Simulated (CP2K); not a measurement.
# C2H3Br (vinyl bromide): PBE/DZVP-MOLOPT-SR-GTH (core potential)

Aim: a single-point energy of C2H3Br (vinyl bromide). 

The results are computed with CP2K 2026.2.

2 further runs of the same task are left out: 1 that didn't finish, 1 set aside as unsound or not needed.

**Experimental background.**

From NIST CCCBDB, for the gas: dipole moment 1.42 D.

The results are compared with them further down.

## Step 1: The system as given

The species is C2H3Br (6 atoms), meant as a singlet with charge 0. As SMILES, `C=CBr`. The shape is that of a PBE0-D4/def2-TZVP optimisation.

Bond lengths: C1–C2 1.319 Å, C2–Br3 1.881 Å, C1–H4 1.083 Å, C1–H5 1.084 Å, C2–H6 1.082 Å. Angles: C1–C2–Br3 123.4°, C1–C2–H6 124.1°, Br3–C2–H6 112.6°, C2–C1–H4 122.5°, C2–C1–H5 119.4°, H4–C1–H5 118.1°.

## Step 2: A single-point energy at PBE/DZVP-MOLOPT-SR-GTH (core potential)

Contents of molecule.xyz:

```xyz
6

C     -0.550460     0.207600    -0.473000
C      0.418150     0.025740     0.403150
Br     1.201850    -1.649360     0.746820
H     -0.963860    -0.603240    -1.059290
H     -0.955390     1.202650    -0.619610
H      0.849720     0.816610     1.001930
```

Contents of molecule.inp:

```
&GLOBAL
  PROJECT_NAME molecule
  RUN_TYPE ENERGY
  PRINT_LEVEL MEDIUM
&END GLOBAL
&FORCE_EVAL
  METHOD Quickstep
  &DFT
    BASIS_SET_FILE_NAME BASIS_MOLOPT
    POTENTIAL_FILE_NAME GTH_POTENTIALS
    CHARGE 0
    MULTIPLICITY 1
    # Quickstep
    &QS
      METHOD GPW
      EPS_DEFAULT 1.0E-10
    &END QS
    &MGRID
      CUTOFF 400
      REL_CUTOFF 50
      NGRIDS 4
    &END MGRID
    &POISSON
      PERIODIC NONE
      POISSON_SOLVER WAVELET
    &END POISSON
    # SCF settings
    &SCF
      SCF_GUESS ATOMIC
      EPS_SCF 1.0E-06
      MAX_SCF 100
      ADDED_MOS 5
      &DIAGONALIZATION
        ALGORITHM STANDARD
      &END DIAGONALIZATION
      &MIXING
        METHOD DIRECT_P_MIXING
        ALPHA 0.4
      &END MIXING
    &END SCF
    # exchange and correlation
    &XC
      &XC_FUNCTIONAL PBE
      &END XC_FUNCTIONAL
    &END XC
    # extra output
    &PRINT
      &MOMENTS
        PERIODIC F
        REFERENCE COM
        MAX_MOMENT 1
      &END MOMENTS
      &MO ON
        ENERGIES T
        OCCUPATION_NUMBERS T
        NDIGITS 6
        &EACH
          QS_SCF 0
        &END EACH
        ADD_LAST NUMERIC
      &END MO
      &HIRSHFELD OFF
      &END HIRSHFELD
    &END PRINT
  &END DFT
  # atoms, cell and kinds
  &SUBSYS
    &CELL
      ABC [angstrom] 12.9 12.9 12.9
      PERIODIC NONE
    &END CELL
    &TOPOLOGY
      COORD_FILE_NAME molecule.xyz
      COORD_FILE_FORMAT XYZ
      &CENTER_COORDINATES
      &END CENTER_COORDINATES
    &END TOPOLOGY
    &KIND C
      BASIS_SET DZVP-MOLOPT-SR-GTH-q4
      POTENTIAL GTH-PBE-q4
    &END KIND
    &KIND Br
      BASIS_SET DZVP-MOLOPT-SR-GTH-q7
      POTENTIAL GTH-PBE-q7
    &END KIND
    &KIND H
      BASIS_SET DZVP-MOLOPT-SR-GTH-q1
      POTENTIAL GTH-PBE-q1
    &END KIND
  &END SUBSYS
&END FORCE_EVAL
```

The run is started by

```bash
$ OMP_NUM_THREADS=1 cp2k.psmp molecule.inp > molecule.out
```

Log:

```text
CP2K| version string:                                       CP2K version 2026.2
 CP2K| Input file name                                              molecule.inp

 GLOBAL| Basis set file name                                        BASIS_MOLOPT
 GLOBAL| Potential file name                                      GTH_POTENTIALS
 GLOBAL| Coordinate file name                                       molecule.xyz
 GLOBAL| Method name                                                        CP2K
 GLOBAL| Project name                                                   molecule
 GLOBAL| Run type                                                         ENERGY
 GLOBAL| FFT library                                                       FFTW3
 GLOBAL| Diagonalization library                                       ScaLAPACK
 GLOBAL| Global print level                                               MEDIUM
 GLOBAL| Total number of message passing processes                             1
 GLOBAL| Number of threads for this process                                    1
 GLOBAL| CPU model name                                                  UNKNOWN

 CELL| Volume [angstrom^3]:                                          2146.689000
 CELL| Vector a [angstrom]:      12.900     0.000     0.000   |a| =    12.900000
 CELL| Vector b [angstrom]:       0.000    12.900     0.000   |b| =    12.900000
 CELL| Vector c [angstrom]:       0.000     0.000    12.900   |c| =    12.900000
 CELL| Angle (b,c), alpha [degree]:                                    90.000000
 CELL| Angle (a,c), beta  [degree]:                                    90.000000
 CELL| Angle (a,b), gamma [degree]:                                    90.000000
 CELL| Numerically orthorhombic:                                             YES
 CELL| Periodicity                                                          NONE

 GENERATE|  Preliminary Number of Bonds generated:                             0
 GENERATE|  Achieved consistency in connectivity generation.

 DFT| Spin restricted Kohn-Sham (RKS) calculation                            RKS
 DFT| Multiplicity                                                             1
 DFT| Number of spin states                                                    1
 DFT| Charge                                                                   0
 DFT| Self-interaction correction (SIC)                                       NO
 DFT| Cutoffs: density                                              1.000000E-10
 DFT|          gradient                                             1.000000E-10
 DFT|          tau                                                  1.000000E-10
 DFT|          cutoff_smoothing_range                               0.000000E+00
 DFT| XC density smoothing                                                  NONE
 DFT| XC derivatives                                                          PW

 FUNCTIONAL| PBE:

 QS| Method:                                                                 GPW
 QS| Density plane wave grid type                        NON-SPHERICAL FULLSPACE
 QS| Number of grid levels:                                                    4
 QS| Density cutoff [a.u.]:                                                200.0
 QS| Multi grid cutoff [a.u.]: 1) grid level                               200.0
 QS|                           2) grid level                                66.7
 QS|                           3) grid level                                22.2
 QS|                           4) grid level                                 7.4
 QS| Grid level progression factor:                                          3.0
 QS| Relative density cutoff [a.u.]:                                        25.0
 QS| Interaction thresholds: eps_pgf_orb:                                1.0E-05
 QS|                         eps_filter_matrix:                          0.0E+00
 QS|                         eps_core_charge:                            1.0E-12
 QS|                         eps_rho_gspace:                             1.0E-10
 QS|                         eps_rho_rspace:                             1.0E-10
 QS|                         eps_gvg_rspace:                             1.0E-05
 QS|                         eps_ppl:                                    1.0E-02
 QS|                         eps_ppnl:                                   1.0E-07

 ATOMIC KIND INFORMATION

  1. Atomic kind: C                                     Number of atoms:       2

     Orbital Basis Set                                     DZVP-MOLOPT-SR-GTH-q4

       Number of orbital shell sets:                                           1
       Number of orbital shells:                                               5
       Number of primitive Cartesian functions:                                5
       Number of Cartesian basis functions:                                   14
       Number of spherical basis functions:                                   13
       Norm type:                                                              2

       Atomic covalent radius [Angstrom]:                                  0.770

       Atomic van der Waals radius [Angstrom]:                             1.700

     GTH Potential information for                                    GTH-PBE-q4
       Gaussian exponent of the core charge distribution:               4.364419
       Electronic configuration (s p d ...):                               2   2

  2. Atomic kind: Br                                    Number of atoms:       1

     Orbital Basis Set                                     DZVP-MOLOPT-SR-GTH-q7

       Number of orbital shell sets:                                           1
       Number of orbital shells:                                               5
       Number of primitive Cartesian functions:                                4
       Number of Cartesian basis functions:                                   14
       Number of spherical basis functions:                                   13
       Norm type:                                                              2

       Atomic covalent radius [Angstrom]:                                  1.140

       Atomic van der Waals radius [Angstrom]:                             1.850

     GTH Potential information for                                    GTH-PBE-q7
       Gaussian exponent of the core charge distribution:               2.000000
       Electronic configuration (s p d ...):                               2   5

  3. Atomic kind: H                                     Number of atoms:       3

     Orbital Basis Set                                     DZVP-MOLOPT-SR-GTH-q1

       Number of orbital shell sets:                                           1
       Number of orbital shells:                                               3
       Number of primitive Cartesian functions:                                5
       Number of Cartesian basis functions:                                    5
       Number of spherical basis functions:                                    5
       Norm type:                                                              2

       Atomic covalent radius [Angstrom]:                                  0.320

       Atomic van der Waals radius [Angstrom]:                             1.090

     GTH Potential information for                                    GTH-PBE-q1
       Gaussian exponent of the core charge distribution:              12.500000
       Electronic configuration (s p d ...):                                   1

 MOLECULE KIND INFORMATION

 All atoms are their own molecule, skipping detailed information

 TOTAL NUMBERS AND MAXIMUM NUMBERS

  Total number of            - Atomic kinds:                                   3
                             - Atoms:                                          6
                             - Shell sets:                                     6
                             - Shells:                                        24
                             - Primitive Cartesian functions:                 29
                             - Cartesian basis functions:                     57
                             - Spherical basis functions:                     54

  Maximum angular momentum of- Orbital basis functions:                        2
                             - Local part of the GTH pseudopotential:          2
                             - Non-local part of the GTH pseudopotential:      4

 MODULE QUICKSTEP: ATOMIC COORDINATES IN ANGSTROM

   Atom Kind Element         X             Y             Z       Z(eff)     Mass
      1    1 C     6      5.780545      6.880955      6.005680   4.0000  12.0107
      2    1 C     6      6.749155      6.699095      6.881830   4.0000  12.0107
      3    2 Br   35      7.532855      5.023995      7.225500   7.0000  79.9040
      4    3 H     1      5.367145      6.070115      5.419390   1.0000   1.0079
      5    3 H     1      5.375615      7.876005      5.859070   1.0000   1.0079
      6    3 H     1      7.180725      7.489965      7.480610   1.0000   1.0079

 SCF PARAMETERS         Density guess:                                    ATOMIC
                        --------------------------------------------------------
                        max_scf:                                             100
                        max_scf_history:                                       0
                        max_diis:                                              4
                        --------------------------------------------------------
                        eps_scf:                                        1.00E-06
                        eps_scf_history:                                0.00E+00
                        eps_diis:                                       1.00E-01
                        eps_eigval:                                     1.00E-05
                        --------------------------------------------------------
                        level_shift [a.u.]:                             0.000000
                        added MOs                                         5    0
                        --------------------------------------------------------
                        Mixing method:                           DIRECT_P_MIXING
                        --------------------------------------------------------
                        No outer SCF

 PW_GRID| Information for grid number                                          1
 PW_GRID| Cutoff [a.u.]                                                    200.0
 PW_GRID| spherical cutoff:                                                   NO
 PW_GRID|   Bounds   1            -80      79                Points:         160
 PW_GRID|   Bounds   2            -80      79                Points:         160
 PW_GRID|   Bounds   3            -80      79                Points:         160
 PW_GRID| Volume element (a.u.^3)  0.3537E-02     Volume (a.u.^3)     14486.5756
 PW_GRID| Grid span                                                    FULLSPACE
 [... coarser grids ...]

 POISSON| Solver                                                         WAVELET
 POISSON| Wavelet| Scaling function                                           40
 POISSON| Periodicity                                                       NONE

 Extrapolation method: initial_guess

 Atomic guess: The first density matrix is obtained in terms of atomic orbitals
               and electronic configurations assigned to each atomic kind

 [... atomic calculations of the guess ...]

 Re-scaling the density matrix to get the right number of electrons
                  # Electrons              Trace(P)               Scaling factor
                           18                18.000                        1.000

 Number of electrons:                                                         18
 Number of occupied orbitals:                                                  9
 Number of molecular orbitals:                                                14

 Number of orbital functions:                                                 54
 Number of independent orbital functions:                                     54

 SCF WAVEFUNCTION OPTIMIZATION

  Step     Update method      Time    Convergence         Total energy    Change
  ------------------------------------------------------------------------------
     1 P_Mix/Diag. 0.40E+00    3.3     0.88594903       -26.0111347056 -2.60E+01
     2 P_Mix/Diag. 0.40E+00    2.7     0.60490840       -26.2244566349 -2.13E-01
     3 P_Mix/Diag. 0.40E+00    2.7     0.36173769       -26.3500985518 -1.26E-01
     4 P_Mix/Diag. 0.40E+00    2.8     0.22252424       -26.4251665289 -7.51E-02
     5 P_Mix/Diag. 0.40E+00    2.7     0.13268699       -26.4701432101 -4.50E-02
     6 P_Mix/Diag. 0.40E+00    2.8     0.08054811       -26.4971141104 -2.70E-02
     7 DIIS/Diag.  0.82E-03    2.7     0.04840075       -26.5132930953 -1.62E-02
     8 DIIS/Diag.  0.72E-04    2.7     0.00010513       -26.5375593878 -2.43E-02
     9 DIIS/Diag.  0.65E-04    2.7     0.00005691       -26.5375593914 -3.62E-09
    10 DIIS/Diag.  0.34E-04    2.7     0.00002235       -26.5375593987 -7.31E-09
    11 DIIS/Diag.  0.75E-05    2.7     0.00000709       -26.5375593994 -7.50E-10
    12 DIIS/Diag.  0.34E-05    2.7     0.00000315       -26.5375593995 -6.87E-11
    13 DIIS/Diag.  0.19E-05    2.7     0.00000166       -26.5375593995 -4.54E-12
    14 DIIS/Diag.  0.21E-06    2.8     0.00000034       -26.5375593995 -3.50E-12

  *** SCF run converged in    14 steps ***

  Electronic density on regular grids:        -18.0000000000        0.0000000000
  Core density on regular grids:               17.9999999980       -0.0000000020
  Total charge density on r-space grids:       -0.0000000019
  Total charge density g-space grids:          -0.0000000019

  Overlap energy of the core charge distribution:               0.00000240736302
  Self energy of the core charge distribution:                -58.54672732397866
  Core Hamiltonian energy:                                     16.01000355519647
  Hartree energy:                                              23.12451126199691
  Exchange-correlation energy:                                 -7.12534930008779

  Total energy:                                               -26.53755939951005

 MO| EIGENVALUES AND OCCUPATION NUMBERS
 MO|
 MO|  Index      Eigenvalue [a.u.]        Eigenvalue [eV]             Occupation
 MO|      1              -0.775308             -21.097198               2.000000
 MO|      2              -0.681473             -18.543812               2.000000
 MO|      3              -0.525227             -14.292152               2.000000
 MO|      4              -0.434468             -11.822478               2.000000
 MO|      5              -0.397665             -10.821023               2.000000
 MO|      6              -0.330128              -8.983233               2.000000
 MO|      7              -0.307517              -8.367955               2.000000
 MO|      8              -0.252083              -6.859518               2.000000
 MO|      9              -0.226601              -6.166124               2.000000
 MO|     10              -0.040759              -1.109120               0.000000
 MO|     11              -0.015265              -0.415371               0.000000
 MO|     12               0.122726               3.339543               0.000000
 MO|     13               0.164223               4.468725               0.000000
 MO|     14               0.225233               6.128915               0.000000
 MO| Sum:                                                              18.000000
 MO| E(Fermi):           -0.226601 a.u.         -6.166124 eV
 MO| Band gap:            0.185842 a.u.          5.057005 eV

 !-----------------------------------------------------------------------------!
                     Mulliken Population Analysis

 #  Atom  Element  Kind  Atomic population                           Net charge
       1     C        1          4.086328                             -0.086328
       2     C        1          4.057718                             -0.057718
       3     Br       2          7.053925                             -0.053925
       4     H        3          0.940525                              0.059475
       5     H        3          0.936623                              0.063377
       6     H        3          0.924880                              0.075120
 # Total charge                             18.000000                  0.000000

 !-----------------------------------------------------------------------------!

 ELECTRIC/MAGNETIC MOMENTS
  Reference Point [Bohr]             13.61357523     10.35689657     13.27045137
  Charges
    Electronic=    -18.00000000    Core=    18.00000000    Total=    -0.00000000
  Dipoles are based on the traditional operator.
  Dipole moment [Debye]
    X= -0.5692350E+00 Y=  0.9966420E+00 Z= -0.3022215E+00  Total=      1.1868705

 ENERGY| Total FORCE_EVAL ( QS ) energy [hartree]            -26.537559399510052

 MEMORY| Estimated peak process memory [MiB]                                1302

 -------------------------------------------------------------------------------
 ----                             MULTIGRID INFO                            ----
 -------------------------------------------------------------------------------
 count for grid        1:           6184          cutoff [a.u.]          200.00
 count for grid        2:           5579          cutoff [a.u.]           66.67
 count for grid        3:           2575          cutoff [a.u.]           22.22
 count for grid        4:            761          cutoff [a.u.]            7.41
 total gridlevel count  :          15099

 -------------------------------------------------------------------------------
 -                                                                             -
 -                                T I M I N G                                  -
 -                                                                             -
 -------------------------------------------------------------------------------
 SUBROUTINE                       CALLS  ASD         SELF TIME        TOTAL TIME
                                MAXIMUM       AVERAGE  MAXIMUM  AVERAGE  MAXIMUM
 CP2K                                 1  1.0    0.277    0.277   40.812   40.812
 qs_energies                          1  2.0    0.000    0.000   39.655   39.655
 scf_env_do_scf                       1  3.0    0.000    0.000   39.067   39.067
 scf_env_do_scf_inner_loop           14  4.0    0.001    0.001   39.067   39.067
 qs_ks_update_qs_env                 14  5.0    0.000    0.000   34.648   34.648
 rebuild_ks_matrix                   14  6.0    0.000    0.000   34.647   34.647
 qs_ks_build_kohn_sham_matrix        14  7.0    0.002    0.002   34.647   34.647
 fft_wrap_pw1pw2                    272 10.1    0.005    0.005   23.829   23.829
 fft_wrap_pw1pw2_200                185 11.4    3.447    3.447   23.213   23.213
 qs_vxc_create                       14  8.0    0.000    0.000   19.103   19.103
 xc_vxc_pw_create                    14  9.0    0.280    0.280   19.103   19.103
 xc_pw_derive                        84 11.0    0.001    0.001   11.527   11.527
 pw_poisson_solve                    14  8.0    0.856    0.856   11.171   11.171
 fft3d_s                            273 12.1   11.092   11.092   11.099   11.099
 xc_rho_set_and_dset_create          14 10.0    0.196    0.196   10.303   10.303
 -------------------------------------------------------------------------------

 -------------------------------------------------------------------------------
```

Run time: 41 s. Hardware: 1 thread of Arm Neoverse V2, shared host; peak memory 1.4 GiB.

## Step 3: Outcome

At PBE/DZVP-MOLOPT-SR-GTH (core potential):

| quantity | value |
| --- | --- |
| total energy | -26.53756 Eh |
| dipole moment | 1.19 D |
| HOMO energy | -6.17 eV |
| LUMO energy | -1.11 eV |
| HOMO–LUMO gap | 5.06 eV |

In words: The measured dipole moment is 1.42 D (NIST CCCBDB); the computed value is 0.23 D (16 %) too low.
